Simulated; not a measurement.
# WCl (sextet): PBE, BLYP, r2SCAN, B97M-V, PBE0, B3LYP over vertical spin and charge gaps, def2-QZVPP, part 2 of 3

Earlier steps stand in the parts before.

## 13. r2SCAN, charge 0, quartet

The input, in.yaml:

```yaml
crystal:
  periodic: [false, false, false]
  atoms:
    - {symbol: W, position_ang: [0.000000, 0.000000, 0.000000]}
    - {symbol: Cl, position_ang: [0.000000, 0.000000, 2.275000]}
basis:
  gaussian: {orbitals: "def2-QZVPP.json"}
magnetization: {spin_polarized: true, initial_magnetization: 3}
hamiltonian: {xc: {name: r2SCAN}}
```

Started as:

```sh
$ dft run in.yaml --threads 2 --pin off --events-out ev --progress --plain --max-ram 24576MiB --backend cuda --devices 0, --max-vram 18GiB
```

What it wrote, shortened:

```text
Functional definition: r2SCAN
  name "r2SCAN"
  cite "Furness, Kaplan, Ning, Perdew & Sun, J. Phys. Chem. Lett. 11, 8208 (2020) doi:10.1021/acs.jpclett.0c02405"
  cite "Furness, Kaplan, Ning, Perdew & Sun, J. Phys. Chem. Lett. 11, 9248 (2020) doi:10.1021/acs.jpclett.0c03077"
  parent r2scan
[...]
749 factors; their error is unknown
[...]
mean field -14346.87558665 eV, -527.2379531478 hartree, gradient 1.8e-5 eV, S^2 4.581400; 6 other end points of the search recorded, 0 dependent functions left out
reference -14346.87560576 eV, -527.2379538503 hartree; 17, 14 occupied and 134, 137 virtual orbitals, 749 factors
Total energy: -14346.87560576 eV, -527.2379538503 hartree
```

It took 17 s on 1 × H100 (card shared with other runs) with 2 threads of AMD EPYC 7R13, shared host; peak host memory 0.86 GiB.

From the report: ⟨S²⟩ of the determinant 4.581 (pure quartet: 3.75). The determinant of r2SCAN (⟨S²⟩ 4.58) is far from a pure spin state, so its energy mixes those of several spin states; that is harmless only where they are near-degenerate.

From charge 0, sextet: +0.857 eV.

## 14. r2SCAN, charge 0, octet

in.yaml: that of step 13 with these lines changed.

```diff
@@ -7,3 +7,3 @@
   gaussian: {orbitals: "def2-QZVPP.json"}
-magnetization: {spin_polarized: true, initial_magnetization: 3}
+magnetization: {spin_polarized: true, initial_magnetization: 7}
 hamiltonian: {xc: {name: r2SCAN}}
```

The command is unchanged.

What it wrote, shortened:

```text
Functional definition: r2SCAN
  name "r2SCAN"
  cite "Furness, Kaplan, Ning, Perdew & Sun, J. Phys. Chem. Lett. 11, 8208 (2020) doi:10.1021/acs.jpclett.0c02405"
  cite "Furness, Kaplan, Ning, Perdew & Sun, J. Phys. Chem. Lett. 11, 9248 (2020) doi:10.1021/acs.jpclett.0c03077"
  parent r2scan
[...]
749 factors; their error is unknown
[...]
mean field -14342.42743090 eV, -527.0744864392 hartree, gradient 1.2e-5 eV, S^2 15.759046; 6 other end points of the search recorded, 0 dependent functions left out
reference -14342.42744874 eV, -527.0744870947 hartree; 19, 12 occupied and 132, 139 virtual orbitals, 749 factors
Total energy: -14342.42744874 eV, -527.0744870947 hartree
```

It took 3.5 s on 1 × H100 (card shared with other runs) with 2 threads of AMD EPYC 7R13, shared host; peak host memory 0.84 GiB.

From the report: ⟨S²⟩ of the determinant 15.759 (pure octet: 15.75).

From charge 0, sextet: +5.306 eV.

## 15. r2SCAN, charge 1, quintet

in.yaml: that of step 14 with these lines changed.

```diff
@@ -7,3 +7,4 @@
   gaussian: {orbitals: "def2-QZVPP.json"}
-magnetization: {spin_polarized: true, initial_magnetization: 7}
+total_charge: 1
+magnetization: {spin_polarized: true, initial_magnetization: 4}
 hamiltonian: {xc: {name: r2SCAN}}
```

Same command.

What it wrote, shortened:

```text
Functional definition: r2SCAN
  name "r2SCAN"
  cite "Furness, Kaplan, Ning, Perdew & Sun, J. Phys. Chem. Lett. 11, 8208 (2020) doi:10.1021/acs.jpclett.0c02405"
  cite "Furness, Kaplan, Ning, Perdew & Sun, J. Phys. Chem. Lett. 11, 9248 (2020) doi:10.1021/acs.jpclett.0c03077"
  parent r2scan
[...]
749 factors; their error is unknown
[...]
mean field -14339.51995709 eV, -526.9676387473 hartree, gradient 1.7e-5 eV, S^2 6.053518; 12 other end points of the search recorded, 0 dependent functions left out
reference -14339.51996956 eV, -526.9676392057 hartree; 17, 13 occupied and 134, 138 virtual orbitals, 749 factors
Total energy: -14339.51996956 eV, -526.9676392057 hartree
```

Wall time 23 s (1 × H100 (card shared with other runs) with 2 threads of AMD EPYC 7R13, shared host); peak host memory 0.84 GiB.

From the report: ⟨S²⟩ of the determinant 6.054 (pure quintet: 6.00).

From charge 0, sextet: +8.213 eV.

## 16. r2SCAN, charge 1, septet

in.yaml: that of step 15 with these lines changed.

```diff
@@ -8,3 +8,3 @@
 total_charge: 1
-magnetization: {spin_polarized: true, initial_magnetization: 4}
+magnetization: {spin_polarized: true, initial_magnetization: 6}
 hamiltonian: {xc: {name: r2SCAN}}
```

Same command.

What it wrote, shortened:

```text
Functional definition: r2SCAN
  name "r2SCAN"
  cite "Furness, Kaplan, Ning, Perdew & Sun, J. Phys. Chem. Lett. 11, 8208 (2020) doi:10.1021/acs.jpclett.0c02405"
  cite "Furness, Kaplan, Ning, Perdew & Sun, J. Phys. Chem. Lett. 11, 9248 (2020) doi:10.1021/acs.jpclett.0c03077"
  parent r2scan
[...]
749 factors; their error is unknown
[...]
mean field -14336.38731722 eV, -526.8525163555 hartree, gradient 5.1e-5 eV, S^2 12.012211; 2 other end points of the search recorded, 0 dependent functions left out
reference -14336.38733083 eV, -526.8525168558 hartree; 18, 12 occupied and 133, 139 virtual orbitals, 749 factors
Total energy: -14336.38733083 eV, -526.8525168558 hartree
```

It took 4.2 s on 1 × H100 (card shared with other runs) with 2 threads of AMD EPYC 7R13, shared host; peak host memory 0.82 GiB.

From the report: ⟨S²⟩ of the determinant 12.012 (pure septet: 12.00).

From charge 0, sextet: +11.346 eV.

## 17. B97M-V, charge 0, sextet

The input, in.yaml:

```yaml
crystal:
  periodic: [false, false, false]
  atoms:
    - {symbol: W, position_ang: [0.000000, 0.000000, 0.000000]}
    - {symbol: Cl, position_ang: [0.000000, 0.000000, 2.275000]}
basis:
  gaussian: {orbitals: "def2-QZVPP.json"}
magnetization: {spin_polarized: true, initial_magnetization: 5}
hamiltonian: {xc: {name: B97M-V}}
```

Launched as before.

What it wrote, shortened:

```text
Functional definition: B97M-V
  name "B97M-V"
  cite "Mardirossian & Head-Gordon, J. Chem. Phys. 142, 074111 (2015) doi:10.1063/1.4907719"
  cite "Becke, J. Chem. Phys. 107, 8554 (1997) doi:10.1063/1.475007"
  cite "Vydrov & Van Voorhis, J. Chem. Phys. 133, 244103 (2010) doi:10.1063/1.3521275"
  # Of w^i u^j: cxij and so on, Table III.
[...]
  gx(w, u) = cx00 + cx01*u + cx02*u^2 + (cx10 + cx11*u)*w
[...]
  gos(w, u) = cos00 + cos01*u + cos03*u^3 + cos10*w + cos32*w^3*u^2
[...]
      + integral(e_c_pw_mod_opposite_spin*gos(b97_w_opposite, b97_u_opposite)) + vv10(b, c)
749 factors; their error is unknown
[...]
mean field -14343.98348853 eV, -527.1316705021 hartree, gradient 2.9e-5 eV, S^2 8.764368; 7 other end points of the search recorded, 0 dependent functions left out
reference -14343.98354536 eV, -527.1316725909 hartree; 18, 13 occupied and 133, 138 virtual orbitals, 749 factors
Total energy: -14343.98354536 eV, -527.1316725909 hartree
```

Run time: 4.2 s. Hardware: 1 × H100 (card shared with other runs) with 2 threads of AMD EPYC 7R13, shared host; peak host memory 0.93 GiB.

From the report: ⟨S²⟩ of the determinant 8.764 (pure sextet: 8.75).

## 18. B97M-V, charge 0, quartet

in.yaml: that of step 17 with these lines changed.

```diff
@@ -7,3 +7,3 @@
   gaussian: {orbitals: "def2-QZVPP.json"}
-magnetization: {spin_polarized: true, initial_magnetization: 5}
+magnetization: {spin_polarized: true, initial_magnetization: 3}
 hamiltonian: {xc: {name: B97M-V}}
```

Same command.

What it wrote, shortened:

```text
Functional definition: B97M-V
  name "B97M-V"
  cite "Mardirossian & Head-Gordon, J. Chem. Phys. 142, 074111 (2015) doi:10.1063/1.4907719"
  cite "Becke, J. Chem. Phys. 107, 8554 (1997) doi:10.1063/1.475007"
  cite "Vydrov & Van Voorhis, J. Chem. Phys. 133, 244103 (2010) doi:10.1063/1.3521275"
  # Of w^i u^j: cxij and so on, Table III.
[...]
  gx(w, u) = cx00 + cx01*u + cx02*u^2 + (cx10 + cx11*u)*w
[...]
  gos(w, u) = cos00 + cos01*u + cos03*u^3 + cos10*w + cos32*w^3*u^2
[...]
      + integral(e_c_pw_mod_opposite_spin*gos(b97_w_opposite, b97_u_opposite)) + vv10(b, c)
749 factors; their error is unknown
[...]
mean field -14343.05804724 eV, -527.0976611621 hartree, gradient 1.0e-5 eV, S^2 4.357975; 15 other end points of the search recorded, 0 dependent functions left out
reference -14343.05809767 eV, -527.0976630154 hartree; 17, 14 occupied and 134, 137 virtual orbitals, 749 factors
Total energy: -14343.05809767 eV, -527.0976630154 hartree
```

Wall time 19 s (1 × H100 (card shared with other runs) with 2 threads of AMD EPYC 7R13, shared host); peak host memory 0.94 GiB.

From the report: ⟨S²⟩ of the determinant 4.358 (pure quartet: 3.75). The determinant of B97M-V (⟨S²⟩ 4.36) is far from a pure spin state, so its energy mixes those of several spin states; that is harmless only where they are near-degenerate.

From charge 0, sextet: +0.925 eV.

## 19. B97M-V, charge 0, octet

in.yaml: that of step 18 with these lines changed.

```diff
@@ -7,3 +7,3 @@
   gaussian: {orbitals: "def2-QZVPP.json"}
-magnetization: {spin_polarized: true, initial_magnetization: 3}
+magnetization: {spin_polarized: true, initial_magnetization: 7}
 hamiltonian: {xc: {name: B97M-V}}
```

Same command.

What it wrote, shortened:

```text
Functional definition: B97M-V
  name "B97M-V"
  cite "Mardirossian & Head-Gordon, J. Chem. Phys. 142, 074111 (2015) doi:10.1063/1.4907719"
  cite "Becke, J. Chem. Phys. 107, 8554 (1997) doi:10.1063/1.475007"
  cite "Vydrov & Van Voorhis, J. Chem. Phys. 133, 244103 (2010) doi:10.1063/1.3521275"
  # Of w^i u^j: cxij and so on, Table III.
[...]
  gx(w, u) = cx00 + cx01*u + cx02*u^2 + (cx10 + cx11*u)*w
[...]
  gos(w, u) = cos00 + cos01*u + cos03*u^3 + cos10*w + cos32*w^3*u^2
[...]
      + integral(e_c_pw_mod_opposite_spin*gos(b97_w_opposite, b97_u_opposite)) + vv10(b, c)
749 factors; their error is unknown
[...]
mean field -14338.49246691 eV, -526.9298791798 hartree, gradient 1.2e-5 eV, S^2 15.755716; 10 other end points of the search recorded, 0 dependent functions left out
reference -14338.49252395 eV, -526.9298812760 hartree; 19, 12 occupied and 132, 139 virtual orbitals, 749 factors
Total energy: -14338.49252395 eV, -526.9298812760 hartree
```

Run time: 6 s. Hardware: 1 × H100 (card shared with other runs) with 2 threads of AMD EPYC 7R13, shared host; peak host memory 0.92 GiB.

From the report: ⟨S²⟩ of the determinant 15.756 (pure octet: 15.75).

From charge 0, sextet: +5.491 eV.

## 20. B97M-V, charge 1, quintet

in.yaml: that of step 19 with these lines changed.

```diff
@@ -7,3 +7,4 @@
   gaussian: {orbitals: "def2-QZVPP.json"}
-magnetization: {spin_polarized: true, initial_magnetization: 7}
+total_charge: 1
+magnetization: {spin_polarized: true, initial_magnetization: 4}
 hamiltonian: {xc: {name: B97M-V}}
```

Same command.

What it wrote, shortened:

```text
Functional definition: B97M-V
  name "B97M-V"
  cite "Mardirossian & Head-Gordon, J. Chem. Phys. 142, 074111 (2015) doi:10.1063/1.4907719"
  cite "Becke, J. Chem. Phys. 107, 8554 (1997) doi:10.1063/1.475007"
  cite "Vydrov & Van Voorhis, J. Chem. Phys. 133, 244103 (2010) doi:10.1063/1.3521275"
  # Of w^i u^j: cxij and so on, Table III.
[...]
  gx(w, u) = cx00 + cx01*u + cx02*u^2 + (cx10 + cx11*u)*w
[...]
  gos(w, u) = cos00 + cos01*u + cos03*u^3 + cos10*w + cos32*w^3*u^2
[...]
      + integral(e_c_pw_mod_opposite_spin*gos(b97_w_opposite, b97_u_opposite)) + vv10(b, c)
749 factors; their error is unknown
[...]
mean field -14335.89250207 eV, -526.8343322340 hartree, gradient 1.7e-5 eV, S^2 6.051179; 16 other end points of the search recorded, 0 dependent functions left out
reference -14335.89255725 eV, -526.8343342620 hartree; 17, 13 occupied and 134, 138 virtual orbitals, 749 factors
Total energy: -14335.89255725 eV, -526.8343342620 hartree
```

Wall time 37 s (1 × H100 (card shared with other runs) with 2 threads of AMD EPYC 7R13, shared host); peak host memory 0.92 GiB.

From the report: ⟨S²⟩ of the determinant 6.051 (pure quintet: 6.00).

From charge 0, sextet: +8.091 eV.

## 21. B97M-V, charge 1, septet

in.yaml: that of step 20 with these lines changed.

```diff
@@ -8,3 +8,3 @@
 total_charge: 1
-magnetization: {spin_polarized: true, initial_magnetization: 4}
+magnetization: {spin_polarized: true, initial_magnetization: 6}
 hamiltonian: {xc: {name: B97M-V}}
```

Launched as before.

What it wrote, shortened:

```text
Functional definition: B97M-V
  name "B97M-V"
  cite "Mardirossian & Head-Gordon, J. Chem. Phys. 142, 074111 (2015) doi:10.1063/1.4907719"
  cite "Becke, J. Chem. Phys. 107, 8554 (1997) doi:10.1063/1.475007"
  cite "Vydrov & Van Voorhis, J. Chem. Phys. 133, 244103 (2010) doi:10.1063/1.3521275"
  # Of w^i u^j: cxij and so on, Table III.
[...]
  gx(w, u) = cx00 + cx01*u + cx02*u^2 + (cx10 + cx11*u)*w
[...]
  gos(w, u) = cos00 + cos01*u + cos03*u^3 + cos10*w + cos32*w^3*u^2
[...]
      + integral(e_c_pw_mod_opposite_spin*gos(b97_w_opposite, b97_u_opposite)) + vv10(b, c)
749 factors; their error is unknown
[...]
mean field -14332.62221700 eV, -526.7141514746 hartree, gradient 1.8e-5 eV, S^2 12.008760; 2 other end points of the search recorded, 0 dependent functions left out
reference -14332.62227997 eV, -526.7141537886 hartree; 18, 12 occupied and 133, 139 virtual orbitals, 749 factors
Total energy: -14332.62227997 eV, -526.7141537886 hartree
```

Run time: 7 s. Hardware: 1 × H100 (card shared with other runs) with 2 threads of AMD EPYC 7R13, shared host; peak host memory 0.91 GiB.

From the report: ⟨S²⟩ of the determinant 12.009 (pure septet: 12.00).

From charge 0, sextet: +11.361 eV.

## 22. PBE0, charge 0, sextet

The input, in.yaml:

```yaml
crystal:
  periodic: [false, false, false]
  atoms:
    - {symbol: W, position_ang: [0.000000, 0.000000, 0.000000]}
    - {symbol: Cl, position_ang: [0.000000, 0.000000, 2.275000]}
basis:
  gaussian: {orbitals: "def2-QZVPP.json"}
magnetization: {spin_polarized: true, initial_magnetization: 5}
hamiltonian: {xc: {name: PBE0}}
output: {orbitals: {seedname: orbitals}}
```

The command is unchanged.

What it wrote, shortened:

```text
Functional definition: PBE0
  name "PBE0"
  cite "Adamo & Barone, J. Chem. Phys. 110, 6158 (1999) doi:10.1063/1.478522"
  cite "Perdew, Burke & Ernzerhof, Phys. Rev. Lett. 77, 3865 (1996) doi:10.1103/PhysRevLett.77.3865"
  parent pbe
[...]
840 factors; their error is unknown
[...]
mean field -14343.04872087 eV, -527.0973184243 hartree, gradient 7.4e-6 eV, S^2 8.760966; 1 other end points of the search recorded, 0 dependent functions left out
reference -14343.04875072 eV, -527.0973195213 hartree; 18, 13 occupied and 133, 138 virtual orbitals, 840 factors
Total energy: -14343.04875072 eV, -527.0973195213 hartree
```

Run time: 2.9 s. Hardware: 1 × H100 (card shared with other runs) with 2 threads of AMD EPYC 7R13, shared host; peak host memory 0.81 GiB.

From the report: ⟨S²⟩ of the determinant 8.761 (pure sextet: 8.75).

(Part 2 of 3 ends here.)
